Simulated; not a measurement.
# TaHCl (quartet): wB97M-V, B2PLYP, RPA-PBE over vertical spin and charge gaps and displaced geometries, def2-SVP

How well do these functionals follow the top wave-function level for TaHCl (quartet) over vertical spin and charge gaps and displaced geometries?

Program: an electronic-structure code, Gaussian basis. Level of theory: def2-SVP, all electrons in the functionals, frozen cores in the correlation of double hybrids and RPA. These are calculated values, not measurements.

To be run: wB97M-V, B2PLYP, RPA-PBE, at charge 0, quartet; charge 0, doublet; charge 0, sextet; charge 1, triplet; charge 1, quintet; displaced geometry v1; displaced geometry v2.

36 further runs of the same task are left out: 12 for a known fault of the program, 8 that didn't finish, 16 set aside as unsound or not needed. Runs told in other sessions of the task aren't counted.

### Step 1. The geometry

The geometry is a PBE0/def2-TZVP stationary point (not a proven minimum). No spin-orbit coupling is included. Elements past krypton take def2 core potentials.

3 atoms, charge 0, spin multiplicity 4.

Atoms are counted from 1 here; the program's logs count them from 0.

Bond lengths: Ta1–Cl2 2.311 Å, Ta1–H3 1.863 Å. Angles: Cl2–Ta1–H3 180.0°.

As a file:

```xyz
3
ClHTa
Ta    0.00000    0.00000    0.14960
Cl    0.00000    0.00000   -2.16170
H     0.00000    0.00000    2.01210
```

No dispersion term is added; wB97M-V holds VV10 nonlocal correlation.

The geometry shown and the zero of energy belong to the point charge 0, quartet. The yardstick, UCCSD(T), and other wave-function levels (R restricted, U unrestricted, valence and pair active spaces) come from earlier runs.

### Step 2. wB97M-V, charge 0, quartet

Input file in.yaml:

```yaml
crystal:
  periodic: [false, false, false]
  atoms:
    - {symbol: Ta, position_ang: [0.000000, 0.000000, 0.149600]}
    - {symbol: Cl, position_ang: [0.000000, 0.000000, -2.161700]}
    - {symbol: H, position_ang: [0.000000, 0.000000, 2.012100]}
basis:
  gaussian: {orbitals: def2-SVP}
magnetization: {spin_polarized: true, initial_magnetization: 3}
hamiltonian: {xc: {name: wB97M-V}}
output: {orbitals: {seedname: orbitals}}
```

Started as:

```
$ dft run in.yaml --threads 1 --pin off --events-out ev --progress --plain --max-ram 2393MiB
```

What it wrote, shortened:

```text
Functional definition: wB97M-V
  name "wB97M-V"
  cite "Mardirossian & Head-Gordon, J. Chem. Phys. 144, 214110 (2016) doi:10.1063/1.4952647"
  cite "Becke, J. Chem. Phys. 107, 8554 (1997) doi:10.1063/1.475007"
  cite "Vydrov & Van Voorhis, J. Chem. Phys. 133, 244103 (2010) doi:10.1063/1.3521275"
  # Of w^i u^j: cxij and so on, Table III.
[...]
  gx(w, u) = 1 - cx + cx01*u + cx10*w
  gss(w, u) = css00 + css04*u^4 + css10*w + css20*w^2 + css43*w^4*u^3
  gos(w, u) = cos00 + cos10*w + (cos20 + cos21*u)*w^2 + (cos60 + cos61*u)*w^6
[...]
      + integral(e_c_pw_mod_opposite_spin*gos(b97_w_opposite, b97_u_opposite)) + vv10(b, c)
528 factors; integrals over basis functions are off by at most 1.2e-3 eV
131 factors; integrals over basis functions are off by at most 1.6e-4 eV
[...]
mean field -14081.24767100 eV, -517.4763072969 hartree, gradient 2.2e-6 eV, S^2 3.754553; 4 other end points of the search recorded, 0 dependent functions left out
reference -14081.24771875 eV, -517.4763090515 hartree; 17, 14 occupied and 38, 41 virtual orbitals, 528 factors
Total energy: -14081.24771875 eV, -517.4763090515 hartree
```

Run time: 24 s. Hardware: 1 thread of Intel Xeon 6975P-C, shared host; peak memory 0.31 GiB.

From the report: ⟨S²⟩ of the determinant 3.755 (pure quartet: 3.75).

### Step 3. wB97M-V, charge 0, doublet

Changes to in.yaml since step 2:

```diff
@@ -8,4 +8,4 @@
   gaussian: {orbitals: def2-SVP}
-magnetization: {spin_polarized: true, initial_magnetization: 3}
+magnetization: {spin_polarized: true, initial_magnetization: 1}
 hamiltonian: {xc: {name: wB97M-V}}
-output: {orbitals: {seedname: orbitals}}
+output: {forces: true, orbitals: {seedname: orbitals}}
```

Same command.

What it wrote, shortened:

```text
Functional definition: wB97M-V
  name "wB97M-V"
  cite "Mardirossian & Head-Gordon, J. Chem. Phys. 144, 214110 (2016) doi:10.1063/1.4952647"
  cite "Becke, J. Chem. Phys. 107, 8554 (1997) doi:10.1063/1.475007"
  cite "Vydrov & Van Voorhis, J. Chem. Phys. 133, 244103 (2010) doi:10.1063/1.3521275"
  # Of w^i u^j: cxij and so on, Table III.
[...]
  gx(w, u) = 1 - cx + cx01*u + cx10*w
  gss(w, u) = css00 + css04*u^4 + css10*w + css20*w^2 + css43*w^4*u^3
  gos(w, u) = cos00 + cos10*w + (cos20 + cos21*u)*w^2 + (cos60 + cos61*u)*w^6
[...]
      + integral(e_c_pw_mod_opposite_spin*gos(b97_w_opposite, b97_u_opposite)) + vv10(b, c)
528 factors; integrals over basis functions are off by at most 1.2e-3 eV
131 factors; integrals over basis functions are off by at most 1.6e-4 eV
[...]
mean field -14081.07875027 eV, -517.4700995746 hartree, gradient 5.4e-7 eV, S^2 1.231320; 8 other end points of the search recorded, 0 dependent functions left out
[...]
reference -14081.07879854 eV, -517.4701013485 hartree; 16, 15 occupied and 39, 40 virtual orbitals, 528 factors
Total energy: -14081.07879854 eV, -517.4701013485 hartree
Atom 0 at     0.000000     0.000000     0.149600 Å, force     0.000000    -0.000000     0.187775 eV/Å
Atom 1 at     0.000000     0.000000    -2.161700 Å, force    -0.000000     0.000000     0.092462 eV/Å
Atom 2 at     0.000000     0.000000     2.012100 Å, force     0.000000     0.000000    -0.280237 eV/Å
Dipole moment:     0.000000    -0.000000    -0.007064 e Å
```

It took 26 s on 1 thread of Intel Xeon 6975P-C, shared host; peak memory 0.31 GiB.

From the report: ⟨S²⟩ of the determinant 1.231 (pure doublet: 0.75).

From charge 0, quartet: +16.3 kJ/mol.

### Step 4. wB97M-V, charge 0, sextet

Changes to in.yaml since step 3:

```diff
@@ -8,4 +8,4 @@
   gaussian: {orbitals: def2-SVP}
-magnetization: {spin_polarized: true, initial_magnetization: 1}
+magnetization: {spin_polarized: true, initial_magnetization: 5}
 hamiltonian: {xc: {name: wB97M-V}}
-output: {forces: true, orbitals: {seedname: orbitals}}
+output: {orbitals: {seedname: orbitals}}
```

Launched as before.

What it wrote, shortened:

```text
Functional definition: wB97M-V
  name "wB97M-V"
  cite "Mardirossian & Head-Gordon, J. Chem. Phys. 144, 214110 (2016) doi:10.1063/1.4952647"
  cite "Becke, J. Chem. Phys. 107, 8554 (1997) doi:10.1063/1.475007"
  cite "Vydrov & Van Voorhis, J. Chem. Phys. 133, 244103 (2010) doi:10.1063/1.3521275"
  # Of w^i u^j: cxij and so on, Table III.
[...]
  gx(w, u) = 1 - cx + cx01*u + cx10*w
  gss(w, u) = css00 + css04*u^4 + css10*w + css20*w^2 + css43*w^4*u^3
  gos(w, u) = cos00 + cos10*w + (cos20 + cos21*u)*w^2 + (cos60 + cos61*u)*w^6
[...]
      + integral(e_c_pw_mod_opposite_spin*gos(b97_w_opposite, b97_u_opposite)) + vv10(b, c)
528 factors; integrals over basis functions are off by at most 1.2e-3 eV
131 factors; integrals over basis functions are off by at most 1.6e-4 eV
[...]
mean field -14077.69030630 eV, -517.3455765553 hartree, gradient 5.4e-6 eV, S^2 8.752053; 2 other end points of the search recorded, 0 dependent functions left out
reference -14077.69034919 eV, -517.3455781314 hartree; 18, 13 occupied and 37, 42 virtual orbitals, 528 factors
Total energy: -14077.69034919 eV, -517.3455781314 hartree
```

It took 13 s on 1 thread of Intel Xeon 6975P-C, shared host; peak memory 0.31 GiB.

From the report: ⟨S²⟩ of the determinant 8.752 (pure sextet: 8.75).

From charge 0, quartet: +343.2 kJ/mol.

### Step 5. wB97M-V, charge 1, triplet

Changes to in.yaml since step 4:

```diff
@@ -8,3 +8,4 @@
   gaussian: {orbitals: def2-SVP}
-magnetization: {spin_polarized: true, initial_magnetization: 5}
+total_charge: 1
+magnetization: {spin_polarized: true, initial_magnetization: 2}
 hamiltonian: {xc: {name: wB97M-V}}
```

Same command.

What it wrote, shortened:

```text
Functional definition: wB97M-V
  name "wB97M-V"
  cite "Mardirossian & Head-Gordon, J. Chem. Phys. 144, 214110 (2016) doi:10.1063/1.4952647"
  cite "Becke, J. Chem. Phys. 107, 8554 (1997) doi:10.1063/1.475007"
  cite "Vydrov & Van Voorhis, J. Chem. Phys. 133, 244103 (2010) doi:10.1063/1.3521275"
  # Of w^i u^j: cxij and so on, Table III.
[...]
  gx(w, u) = 1 - cx + cx01*u + cx10*w
  gss(w, u) = css00 + css04*u^4 + css10*w + css20*w^2 + css43*w^4*u^3
  gos(w, u) = cos00 + cos10*w + (cos20 + cos21*u)*w^2 + (cos60 + cos61*u)*w^6
[...]
      + integral(e_c_pw_mod_opposite_spin*gos(b97_w_opposite, b97_u_opposite)) + vv10(b, c)
528 factors; integrals over basis functions are off by at most 1.2e-3 eV
131 factors; integrals over basis functions are off by at most 1.6e-4 eV
[...]
mean field -14072.69729470 eV, -517.1620867635 hartree, gradient 9.4e-6 eV, S^2 2.007195; 5 other end points of the search recorded, 0 dependent functions left out
reference -14072.69734448 eV, -517.1620885928 hartree; 16, 14 occupied and 39, 41 virtual orbitals, 528 factors
Total energy: -14072.69734448 eV, -517.1620885928 hartree
```

It took 28 s on 1 thread of Intel Xeon 6975P-C, shared host; peak memory 0.31 GiB.

From the report: ⟨S²⟩ of the determinant 2.007 (pure triplet: 2.00).

From charge 0, quartet: +825.0 kJ/mol.

### Step 6. wB97M-V, charge 1, quintet

Changes to in.yaml since step 5:

```diff
@@ -9,4 +9,4 @@
 total_charge: 1
-magnetization: {spin_polarized: true, initial_magnetization: 2}
+magnetization: {spin_polarized: true, initial_magnetization: 4}
 hamiltonian: {xc: {name: wB97M-V}}
-output: {orbitals: {seedname: orbitals}}
+output: {forces: true, orbitals: {seedname: orbitals}}
```

Launched as before.

What it wrote, shortened:

```text
Functional definition: wB97M-V
  name "wB97M-V"
  cite "Mardirossian & Head-Gordon, J. Chem. Phys. 144, 214110 (2016) doi:10.1063/1.4952647"
  cite "Becke, J. Chem. Phys. 107, 8554 (1997) doi:10.1063/1.475007"
  cite "Vydrov & Van Voorhis, J. Chem. Phys. 133, 244103 (2010) doi:10.1063/1.3521275"
  # Of w^i u^j: cxij and so on, Table III.
[...]
  gx(w, u) = 1 - cx + cx01*u + cx10*w
  gss(w, u) = css00 + css04*u^4 + css10*w + css20*w^2 + css43*w^4*u^3
  gos(w, u) = cos00 + cos10*w + (cos20 + cos21*u)*w^2 + (cos60 + cos61*u)*w^6
[...]
      + integral(e_c_pw_mod_opposite_spin*gos(b97_w_opposite, b97_u_opposite)) + vv10(b, c)
528 factors; integrals over basis functions are off by at most 1.2e-3 eV
131 factors; integrals over basis functions are off by at most 1.6e-4 eV
[...]
mean field -14070.72778923 eV, -517.0897087722 hartree, gradient 3.6e-6 eV, S^2 6.006160; 8 other end points of the search recorded, 0 dependent functions left out
[...]
reference -14070.72783682 eV, -517.0897105211 hartree; 17, 13 occupied and 38, 42 virtual orbitals, 528 factors
Total energy: -14070.72783682 eV, -517.0897105211 hartree
Atom 0 at     0.000000     0.000000     0.149600 Å, force     0.000010    -0.000002    -3.009332 eV/Å
Atom 1 at     0.000000     0.000000    -2.161700 Å, force    -0.000004     0.000002     1.167013 eV/Å
Atom 2 at     0.000000     0.000000     2.012100 Å, force    -0.000006     0.000001     1.842320 eV/Å
Dipole moment:    -0.000003     0.000000     0.914147 e Å
```

Run time: 32 s. Hardware: 1 thread of Intel Xeon 6975P-C, shared host; peak memory 0.31 GiB.

From the report: ⟨S²⟩ of the determinant 6.006 (pure quintet: 6.00).

From charge 0, quartet: +1015.0 kJ/mol.

### Step 7. wB97M-V, displaced geometry v1

Input file in.yaml:

```yaml
crystal:
  periodic: [false, false, false]
  atoms:
    - {symbol: Ta, position_ang: [-0.015433, -0.009008, 0.171240]}
    - {symbol: Cl, position_ang: [-0.016266, -0.025151, -2.151213]}
    - {symbol: H, position_ang: [0.031698, 0.034159, 1.979973]}
basis:
  gaussian: {orbitals: def2-SVP}
magnetization: {spin_polarized: true, initial_magnetization: 3}
hamiltonian: {xc: {name: wB97M-V}}
output: {orbitals: {seedname: orbitals}}
```

The command is unchanged.

What it wrote, shortened:

```text
Functional definition: wB97M-V
  name "wB97M-V"
  cite "Mardirossian & Head-Gordon, J. Chem. Phys. 144, 214110 (2016) doi:10.1063/1.4952647"
  cite "Becke, J. Chem. Phys. 107, 8554 (1997) doi:10.1063/1.475007"
  cite "Vydrov & Van Voorhis, J. Chem. Phys. 133, 244103 (2010) doi:10.1063/1.3521275"
  # Of w^i u^j: cxij and so on, Table III.
[...]
  gx(w, u) = 1 - cx + cx01*u + cx10*w
  gss(w, u) = css00 + css04*u^4 + css10*w + css20*w^2 + css43*w^4*u^3
  gos(w, u) = cos00 + cos10*w + (cos20 + cos21*u)*w^2 + (cos60 + cos61*u)*w^6
[...]
      + integral(e_c_pw_mod_opposite_spin*gos(b97_w_opposite, b97_u_opposite)) + vv10(b, c)
528 factors; integrals over basis functions are off by at most 1.3e-3 eV
131 factors; integrals over basis functions are off by at most 1.6e-4 eV
[...]
mean field -14081.23296588 eV, -517.4757668937 hartree, gradient 2.2e-6 eV, S^2 3.754529; 6 other end points of the search recorded, 0 dependent functions left out
reference -14081.23301348 eV, -517.4757686429 hartree; 17, 14 occupied and 38, 41 virtual orbitals, 528 factors
Total energy: -14081.23301348 eV, -517.4757686429 hartree
```

Wall time 17 s (1 thread of Intel Xeon 6975P-C, shared host); peak memory 0.31 GiB.

From the report: ⟨S²⟩ of the determinant 3.755 (pure quartet: 3.75).

From charge 0, quartet: +1.4 kJ/mol.

### Step 8. wB97M-V, displaced geometry v2

Input file in.yaml:

```yaml
crystal:
  periodic: [false, false, false]
  atoms:
    - {symbol: Ta, position_ang: [0.084376, 0.005225, 0.144598]}
    - {symbol: Cl, position_ang: [-0.080498, 0.013599, -2.155109]}
    - {symbol: H, position_ang: [-0.003878, -0.018825, 2.010511]}
basis:
  gaussian: {orbitals: def2-SVP}
magnetization: {spin_polarized: true, initial_magnetization: 3}
hamiltonian: {xc: {name: wB97M-V}}
output: {forces: true, orbitals: {seedname: orbitals}}
```

The command is unchanged.

What it wrote, shortened:

```text
Functional definition: wB97M-V
  name "wB97M-V"
  cite "Mardirossian & Head-Gordon, J. Chem. Phys. 144, 214110 (2016) doi:10.1063/1.4952647"
  cite "Becke, J. Chem. Phys. 107, 8554 (1997) doi:10.1063/1.475007"
  cite "Vydrov & Van Voorhis, J. Chem. Phys. 133, 244103 (2010) doi:10.1063/1.3521275"
  # Of w^i u^j: cxij and so on, Table III.
[...]
  gx(w, u) = 1 - cx + cx01*u + cx10*w
  gss(w, u) = css00 + css04*u^4 + css10*w + css20*w^2 + css43*w^4*u^3
  gos(w, u) = cos00 + cos10*w + (cos20 + cos21*u)*w^2 + (cos60 + cos61*u)*w^6
[...]
      + integral(e_c_pw_mod_opposite_spin*gos(b97_w_opposite, b97_u_opposite)) + vv10(b, c)
528 factors; integrals over basis functions are off by at most 1.1e-3 eV
131 factors; integrals over basis functions are off by at most 1.6e-4 eV
[...]
mean field -14081.25684934 eV, -517.4766445946 hartree, gradient 9.1e-6 eV, S^2 3.754813; 3 other end points of the search recorded, 0 dependent functions left out
[...]
reference -14081.25689708 eV, -517.4766463489 hartree; 17, 14 occupied and 38, 41 virtual orbitals, 528 factors
Total energy: -14081.25689708 eV, -517.4766463489 hartree
Atom 0 at     0.084376     0.005225     0.144598 Å, force     0.201823     0.011921     0.408525 eV/Å
Atom 1 at    -0.080498     0.013599    -2.155109 Å, force    -0.106168    -0.004690    -0.386519 eV/Å
Atom 2 at    -0.003878    -0.018825     2.010511 Å, force    -0.095654    -0.007231    -0.022006 eV/Å
Dipole moment:     0.074059     0.005846    -0.009840 e Å
```

Run time: 16 s. Hardware: 1 thread of Intel Xeon 6975P-C, shared host; peak memory 0.31 GiB.

From the report: ⟨S²⟩ of the determinant 3.755 (pure quartet: 3.75).

From charge 0, quartet: -0.9 kJ/mol.

### Step 9. B2PLYP, charge 0, quartet

Input file in.yaml:

```yaml
crystal:
  periodic: [false, false, false]
  atoms:
    - {symbol: Ta, position_ang: [0.000000, 0.000000, 0.149600]}
    - {symbol: Cl, position_ang: [0.000000, 0.000000, -2.161700]}
    - {symbol: H, position_ang: [0.000000, 0.000000, 2.012100]}
basis:
  gaussian: {orbitals: def2-SVP}
magnetization: {spin_polarized: true, initial_magnetization: 3}
hamiltonian: {xc: {name: B2PLYP}}
correlation: {electrons: outside_noble_gas}
```

Launched as before.

What it wrote, shortened:

```text
Functional definition: B2PLYP
  name "B2PLYP"
  cite "Grimme, J. Chem. Phys. 124, 034108 (2006) doi:10.1063/1.2148954"
  cite "Becke, Phys. Rev. A 38, 3098 (1988) doi:10.1103/PhysRevA.38.3098"
  cite "Lee, Yang & Parr, Phys. Rev. B 37, 785 (1988) doi:10.1103/PhysRevB.37.785"
[...]
528 factors; integrals over basis functions are off by at most 1.2e-3 eV
[...]
mean field -14073.21122822 eV, -517.1809734720 hartree, gradient 2.7e-6 eV, S^2 3.756368; 8 other end points of the search recorded, 0 dependent functions left out
9 core orbitals not correlated: weight in the atoms' cores, before any rotation towards them, 0.997 or more for the frozen orbitals, at most 0.002 for the correlated occupied ones
reference -14073.21136234 eV, -517.1809784008 hartree; 8, 5 occupied and 38, 41 virtual orbitals, 528 factors
second order -6.86541400 eV of doubles, -0.00000000 eV of singles
Total energy: -14075.06502412 eV, -517.2490992148 hartree
```

It took 8.5 s on 1 thread of Intel Xeon 6975P-C, shared host.

From the report: ⟨S²⟩ of the determinant 3.756 (pure quartet: 3.75).

### Step 10. B2PLYP, charge 0, doublet

Changes to in.yaml since step 9:

```diff
@@ -8,3 +8,3 @@
   gaussian: {orbitals: def2-SVP}
-magnetization: {spin_polarized: true, initial_magnetization: 3}
+magnetization: {spin_polarized: true, initial_magnetization: 1}
 hamiltonian: {xc: {name: B2PLYP}}
```

The command is unchanged.

What it wrote, shortened:

```text
Functional definition: B2PLYP
  name "B2PLYP"
  cite "Grimme, J. Chem. Phys. 124, 034108 (2006) doi:10.1063/1.2148954"
  cite "Becke, Phys. Rev. A 38, 3098 (1988) doi:10.1103/PhysRevA.38.3098"
  cite "Lee, Yang & Parr, Phys. Rev. B 37, 785 (1988) doi:10.1103/PhysRevB.37.785"
[...]
528 factors; integrals over basis functions are off by at most 1.2e-3 eV
[...]
mean field -14072.88314271 eV, -517.1689165520 hartree, gradient 2.0e-6 eV, S^2 1.480549; 11 other end points of the search recorded, 0 dependent functions left out
9 core orbitals not correlated: weight in the atoms' cores, before any rotation towards them, 0.998 or more for the frozen orbitals, at most 0.001 for the correlated occupied ones
reference -14072.88327688 eV, -517.1689214825 hartree; 7, 6 occupied and 39, 40 virtual orbitals, 528 factors
second order -7.20915615 eV of doubles, -0.00000000 eV of singles
Total energy: -14074.82974904 eV, -517.2404530151 hartree
```

Wall time 10 s (1 thread of Intel Xeon 6975P-C, shared host).

From the report: ⟨S²⟩ of the determinant 1.481 (pure doublet: 0.75). The determinant of B2PLYP (⟨S²⟩ 1.48) is far from a pure spin state, so its energy mixes those of several spin states; that is harmless only where they are near-degenerate.

From charge 0, quartet: +22.7 kJ/mol.

### Step 11. B2PLYP, charge 0, sextet

Changes to in.yaml since step 10:

```diff
@@ -8,3 +8,3 @@
   gaussian: {orbitals: def2-SVP}
-magnetization: {spin_polarized: true, initial_magnetization: 1}
+magnetization: {spin_polarized: true, initial_magnetization: 5}
 hamiltonian: {xc: {name: B2PLYP}}
```

Launched as before.

What it wrote, shortened:

```text
Functional definition: B2PLYP
  name "B2PLYP"
  cite "Grimme, J. Chem. Phys. 124, 034108 (2006) doi:10.1063/1.2148954"
  cite "Becke, Phys. Rev. A 38, 3098 (1988) doi:10.1103/PhysRevA.38.3098"
  cite "Lee, Yang & Parr, Phys. Rev. B 37, 785 (1988) doi:10.1103/PhysRevB.37.785"
[...]
528 factors; integrals over basis functions are off by at most 1.2e-3 eV
[...]
mean field -14069.77755241 eV, -517.0547882132 hartree, gradient 7.3e-7 eV, S^2 8.753849; 6 other end points of the search recorded, 0 dependent functions left out
9 core orbitals not correlated: weight in the atoms' cores, before any rotation towards them, 0.997 or more for the frozen orbitals, at most 0.002 for the correlated occupied ones
reference -14069.77768577 eV, -517.0547931143 hartree; 9, 4 occupied and 37, 42 virtual orbitals, 528 factors
second order -6.53323688 eV of doubles, -0.00000000 eV of singles
Total energy: -14071.54165973 eV, -517.1196179616 hartree
```

It took 5.5 s on 1 thread of Intel Xeon 6975P-C, shared host.

From the report: ⟨S²⟩ of the determinant 8.754 (pure sextet: 8.75).

From charge 0, quartet: +340.0 kJ/mol.

### Step 12. B2PLYP, charge 1, triplet

Changes to in.yaml since step 11:

```diff
@@ -8,3 +8,4 @@
   gaussian: {orbitals: def2-SVP}
-magnetization: {spin_polarized: true, initial_magnetization: 5}
+total_charge: 1
+magnetization: {spin_polarized: true, initial_magnetization: 2}
 hamiltonian: {xc: {name: B2PLYP}}
```

Launched as before.

What it wrote, shortened:

```text
Functional definition: B2PLYP
  name "B2PLYP"
  cite "Grimme, J. Chem. Phys. 124, 034108 (2006) doi:10.1063/1.2148954"
  cite "Becke, Phys. Rev. A 38, 3098 (1988) doi:10.1103/PhysRevA.38.3098"
  cite "Lee, Yang & Parr, Phys. Rev. B 37, 785 (1988) doi:10.1103/PhysRevB.37.785"
[...]
528 factors; integrals over basis functions are off by at most 1.2e-3 eV
[...]
mean field -14064.83544195 eV, -516.8731690037 hartree, gradient 2.6e-6 eV, S^2 2.010356; 11 other end points of the search recorded, 0 dependent functions left out
9 core orbitals not correlated: weight in the atoms' cores, before any rotation towards them, 0.998 or more for the frozen orbitals, at most 0.001 for the correlated occupied ones
reference -14064.83557924 eV, -516.8731740491 hartree; 7, 5 occupied and 39, 41 virtual orbitals, 528 factors
second order -7.08356225 eV of doubles, -0.00000000 eV of singles
Total energy: -14066.74814105 eV, -516.9434593991 hartree
```

Run time: 8 s. Hardware: 1 thread of Intel Xeon 6975P-C, shared host.

From the report: ⟨S²⟩ of the determinant 2.010 (pure triplet: 2.00).

From charge 0, quartet: +802.5 kJ/mol.

### Step 13. B2PLYP, charge 1, quintet

Changes to in.yaml since step 12:

```diff
@@ -9,3 +9,3 @@
 total_charge: 1
-magnetization: {spin_polarized: true, initial_magnetization: 2}
+magnetization: {spin_polarized: true, initial_magnetization: 4}
 hamiltonian: {xc: {name: B2PLYP}}
```

Launched as before.

What it wrote, shortened:

```text
Functional definition: B2PLYP
  name "B2PLYP"
  cite "Grimme, J. Chem. Phys. 124, 034108 (2006) doi:10.1063/1.2148954"
  cite "Becke, Phys. Rev. A 38, 3098 (1988) doi:10.1103/PhysRevA.38.3098"
  cite "Lee, Yang & Parr, Phys. Rev. B 37, 785 (1988) doi:10.1103/PhysRevB.37.785"
[...]
528 factors; integrals over basis functions are off by at most 1.2e-3 eV
[...]
mean field -14063.10345280 eV, -516.8095195764 hartree, gradient 2.2e-6 eV, S^2 6.007653; 9 other end points of the search recorded, 0 dependent functions left out
9 core orbitals not correlated: weight in the atoms' cores, before any rotation towards them, 0.998 or more for the frozen orbitals, at most 0.001 for the correlated occupied ones
reference -14063.10358735 eV, -516.8095245210 hartree; 8, 4 occupied and 38, 42 virtual orbitals, 528 factors
second order -6.58313689 eV of doubles, -0.00000000 eV of singles
Total energy: -14064.88103431 eV, -516.8748444920 hartree
```

Run time: 10 s. Hardware: 1 thread of Intel Xeon 6975P-C, shared host.

From the report: ⟨S²⟩ of the determinant 6.008 (pure quintet: 6.00).

From charge 0, quartet: +982.6 kJ/mol.

(Continued in part 2 of 2.)
